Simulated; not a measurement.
**Li: response to strain**

Aim: deform Li (zz strain of -1 %) and compute stress, forces and field gradients with LAPW, PAW and all-electron datasets made for the crystal.

Program: an electronic-structure code. Level of theory: DFT PBE, scalar-relativistic. These are calculated values, not measurements.

### Step 1. The system as given

It takes space group Fm-3m (No. 225, cubic). The conventional cell has a = 4.404 Å, b = 4.404 Å, c = 4.404 Å, α = 90.00°, β = 90.00°, γ = 90.00°. Around Li (site symmetry m-3m) lie 12 Li at 3.11 Å.

Coordinates:

```
CELL_PARAMETERS angstrom
0.00000 2.20200 2.20200
2.20200 0.00000 2.20200
2.20200 2.20200 0.00000
ATOMIC_POSITIONS crystal
Li 0.00000 0.00000 0.00000
```

### Step 2. After the deformation

Space group Fm-3m before, I4/mmm after.

### Step 3. Full-potential LAPW

input.yaml reads:

```yaml
crystal:
  lattice:
    - [0.0, 2.202, 2.17998]
    - [2.202, 0.0, 2.17998]
    - [2.202, 2.202, 0.0]
  atoms:
    - { symbol: Li, position: [0.0, 0.0, 0.0] }
kpoints:
  mp_grid: { grid: [13, 13, 13] }
  band_path:
    path:
      - [0.0, 0.0, 0.0]
      - [0.0, 0.5, 0.5]
      - [0.25, 0.75, 0.5]
      - [0.0, 0.5, 0.0]
      - [0.0, 0.0, 0.0]
      - [0.5, 0.5, 0.0]
      - [0.3775380063, 0.6224619937, 0.0]
      - [-0.3775380063, 0.3775380063, 0.0]
      - [0.0, 0.0, 0.0]
    npoints: 5
scf:
  occupations: { method: fermi_dirac, width: 0.08 }
hamiltonian:
  xc: pbe
  pseudopotentials: { kind: all_electron, lapw: { basis_error: 0.00025 } }
output:
  forces: true
  stress: true
  eigenvalues: true
```

Command:

```sh
dft run input.yaml --threads 1 --pin off --max-ram 3072MiB --backend cpu --events-out ev --progress --plain --runs-dir out
```

Standard output (excerpt; [...] marks lines left out):

```text
LAPW: plane waves up to 4.648 Å⁻¹, error target 2.5e-4 eV per atom; small_component_spin mean_spin; Li in spheres of 1.549 Å, 3 of its electrons in bands, Dirac shells []
[...]
Pseudopotentials: kind: all_electron
Pseudopotential: Li, LAPW, valence charge 3, Koelling and Harmon's equation, gaussian nucleus
Functional definition: PBE
[...]
Crystal: 1 atoms, lattice volume = 21.141 Å³
Basis set: ecut = 82.31375971449624 eV, 27 PW (Γ), exchange–correlation at level 2
Bands: 6, of which v1, the nominal top of the filled ones, is band 2 counted from 1 (1 counted from 0)
Symmetry: 16 space group operations
Space group: I4/mmm (ITA 139), of the structure as read, at distance tolerance 2.8e-5 Å
k-points: 196 of 2197
[...]
SCF iter   1: F=—  HF=-204.689508 eV  |F-HF|=—  |Δ(HF+E_count)|=         —  Δρ=1.65e-3  dr2=6.19e-4  ethr=2.07e-5  ⟨swp⟩=4.1  Hψ=10409  notcnv=0
[...]
SCF iter   4: F=-204.688705 eV  HF=-204.688705 eV  |F-HF|=7.99e-10  |Δ(HF+E_count)|=   3.98e-8  Δρ=1.30e-6  dr2=3.85e-10  ethr=1.01e-8  ⟨swp⟩=2.0  Hψ=3269  notcnv=0
[...]
NSCF: frozen V_eff on 41 k-points
SCF converged after 4 iterations
Free energy (F): -204.688705 eV
[...]
E sigma→0 (E₀):  -204.682486 eV
Entropy (-TS):   -0.012437 eV (-12.437 meV/atom)
Fermi energy:    0.797572 eV
[...]
--- Forces (eV/Å), atoms counted from 1 ---
  atom   1  Li     0.00000000    -0.00000000     0.00000000
[...]
--- Stress (GPa, compression-positive) ---
       -0.552192       0.000000       0.000000
        0.000000      -0.552192       0.000000
        0.000000       0.000000      -0.545217
  P = ⅓ Tr σ = -0.5499 GPa (-5.499 kbar)
--- Band table (eV; the first three rows and the last of 196) ---
  k-point 0: bands = ["-45.8035", "-2.7355", "14.7022", "14.7143", "14.7143", "18.5249"]
[...]
```

Wall time 1.8 s (1 thread of Intel Xeon 6975P-C (Granite Rapids), shared host); peak memory 0.25 GiB.

This run gives: pressure -0.55 GPa; no gap.

### Step 4. Frozen-core PAW

input.yaml reads:

```yaml
crystal:
  lattice:
    - [0.0, 2.202, 2.17998]
    - [2.202, 0.0, 2.17998]
    - [2.202, 2.202, 0.0]
  atoms:
    - { symbol: Li, position: [0.0, 0.0, 0.0] }
kpoints:
  mp_grid: { grid: [13, 13, 13] }
scf:
  occupations: { method: fermi_dirac, width: 0.08 }
hamiltonian:
  xc: pbe
  pseudopotentials: { kind: paw }
output:
  forces: true
  stress: true
  eigenvalues: true
  efg: { contact_densities: true }
```

Command:

```sh
dft run input.yaml --threads 1 --pin off --max-ram 3072MiB --backend cpu --events-out ev --progress --plain --runs-dir out
```

Standard output (excerpt; [...] marks lines left out):

```text
[...]
Pseudopotentials: kind: paw
Pseudopotential: Li, paw, valence charge 3, recommended cutoff 420 eV (normal)
[... 1 set-up line as earlier in the session ...]
[...]
Crystal: 1 atoms, lattice volume = 21.141 Å³
Basis set: ecut = 420 eV, 411 PW (Γ), exchange–correlation on 48×48×48 points (8 copies of the dense FFT grid, shifted against one another)
Bands: 6, of which v1, the nominal top of the filled ones, is band 2 counted from 1 (1 counted from 0)
[... 2 set-up lines as earlier in the session ...]
k-points: 196 of 2197
[...]
SCF iter   1: F=—  HF=-204.689689 eV  |F-HF|=—  |Δ(HF+E_count)|=         —  Δρ=2.20e-4  dr2=1.10e-5  ethr=1.77e-3  ⟨swp⟩=4.1  Hψ=9031  notcnv=0
[...]
SCF iter   6: F=-204.689691 eV  HF=-204.689691 eV  |F-HF|=2.84e-14  |Δ(HF+E_count)|=  6.82e-13  Δρ=5.85e-9  dr2=3.52e-15  ethr=1.00e-12  ⟨swp⟩=1.1  Hψ=3003  notcnv=0
[...]
SCF converged after 6 iterations
Free energy (F): -204.689691 eV
[...]
E sigma→0 (E₀):  -204.683474 eV
Entropy (-TS):   -0.012434 eV (-12.434 meV/atom)
Fermi energy:    0.907969 eV
[...]
--- Forces (eV/Å), atoms counted from 1 ---
  atom   1  Li     0.00000000     0.00000000    -0.00000000
[...]
--- Stress (GPa, compression-positive) ---
       -0.557402       0.000000       0.000000
        0.000000      -0.557402       0.000000
        0.000000       0.000000      -0.550398
  P = ⅓ Tr σ = -0.5551 GPa (-5.551 kbar)
--- PAW observables at the nuclei: V_zz in 10²¹ V/m², potentials from the cell's mean, atoms counted from 1 ---
  atom   1  Li V_zz =    +0.000634   η = 0.0000   by run symmetry: allowed
            electrostatic potential = -161.183587 V   contact ρ = 94.727555 e/Å³
--- Band table (eV; the first three rows and the last of 196) ---
  k-point 0: bands = ["-45.6956", "-2.6269", "14.8121", "14.8241", "14.8241", "18.6280"]
[...]
```

Wall time 1 s (1 thread of Intel Xeon 6975P-C (Granite Rapids), shared host); peak memory 0.35 GiB.

Read from it: pressure -0.56 GPa; no gap.

### Step 5. All-electron PAW on datasets made for the crystal

Changes to input.yaml since step 4:

```diff
@@ -13,3 +13,3 @@
   xc: pbe
-  pseudopotentials: { kind: paw }
+  pseudopotentials: { kind: all_electron, datasets: crystal }
 output:
```

Command:

```sh
dft run input.yaml --threads 1 --pin off --max-ram 3072MiB --backend cpu --events-out ev --progress --plain --runs-dir out
```

Standard output (excerpt; [...] marks lines left out):

```text
[...]
[... 1 set-up line as earlier in the session ...]
Pseudopotential: Li, paw, valence charge 1, recommended cutoff 100 eV (normal), Koelling and Harmon's equation, gaussian nucleus
[... 1 set-up line as earlier in the session ...]
[...]
Crystal: 1 atoms, lattice volume = 21.141 Å³
Basis set: ecut = 100 eV, 59 PW (Γ), exchange–correlation on 24×24×24 points (8 copies of the dense FFT grid, shifted against one another)
Bands: 5, of which v1, the nominal top of the filled ones, is band 1 counted from 1 (0 counted from 0)
[... 2 set-up lines as earlier in the session ...]
k-points: 196 of 2197
[...]
SCF iter   1: F=—  HF=-204.679845 eV  |F-HF|=—  |Δ(HF+E_count)|=         —  Δρ=2.50e-3  dr2=1.56e-3  ethr=1.49e-4  ⟨swp⟩=2.9  Hψ=6493  notcnv=0
[...]
Past the cutoffs: a stress includes 0.0000 GPa for waves and charges beyond them, in addition to the slope of what the spheres take
In the spheres:  the bands' charges fall short by 2.4e-6 e at most (sound up to 1e-3)
Fermi energy:    0.797604 eV
[...]
  The terms above E_closure are by the made datasets' own strengths, without shells solved beside the bands.
--- Forces (eV/Å), atoms counted from 1 ---
  atom   1  Li     0.00000000     0.00000000     0.00000000
[...]
--- Stress (GPa, compression-positive) ---
       -0.552682       0.000000       0.000000
        0.000000      -0.552682       0.000000
        0.000000       0.000000      -0.545676
  P = ⅓ Tr σ = -0.5503 GPa (-5.503 kbar)
--- PAW observables at the nuclei: V_zz in 10²¹ V/m², potentials from the cell's mean, atoms counted from 1 ---
  atom   1  Li V_zz =    +0.000700   η = 0.0000   by run symmetry: allowed
            electrostatic potential = -161.186830 V   contact ρ = 94.732301 e/Å³
--- Band table (eV; the first three rows and the last of 196) ---
  k-point 0: bands = ["-2.7355", "14.7019", "14.7139"]
[...]
```

Run time: 1.3 s. Hardware: 1 thread of Intel Xeon 6975P-C (Granite Rapids), shared host; peak memory 0.3 GiB.

In short: pressure -0.55 GPa; no gap.

### Step 6. Stress and forces compared

Stress (GPa, compression positive):

```
          method     xx     yy     zz    yz    xz    xy
            LAPW  -0.55  -0.55  -0.55  0.00  0.00  0.00
             PAW  -0.56  -0.56  -0.55  0.00  0.00  0.00
crystal datasets  -0.55  -0.55  -0.55  0.00  0.00  0.00
```

| method | pressure (GPa) | SCF cycles, all passes |
| --- | --- | --- |
| LAPW | -0.55 | 4 |
| PAW | -0.56 | 6 |
| crystal datasets | -0.55 | 5 |

### Step 7. Summary of results

| quantity | value |
| --- | --- |
| pressure | LAPW -0.55, PAW -0.56, crystal datasets -0.55 GPa |
| largest shear or deviatoric stress (LAPW) | 0.00 GPa |

In words: No run of the undeformed cell stands beside it, so the pressure holds what the given cell had before the change. PAW: stress within 0.01 GPa of LAPW. Crystal datasets: stress within 0.01 GPa of LAPW.
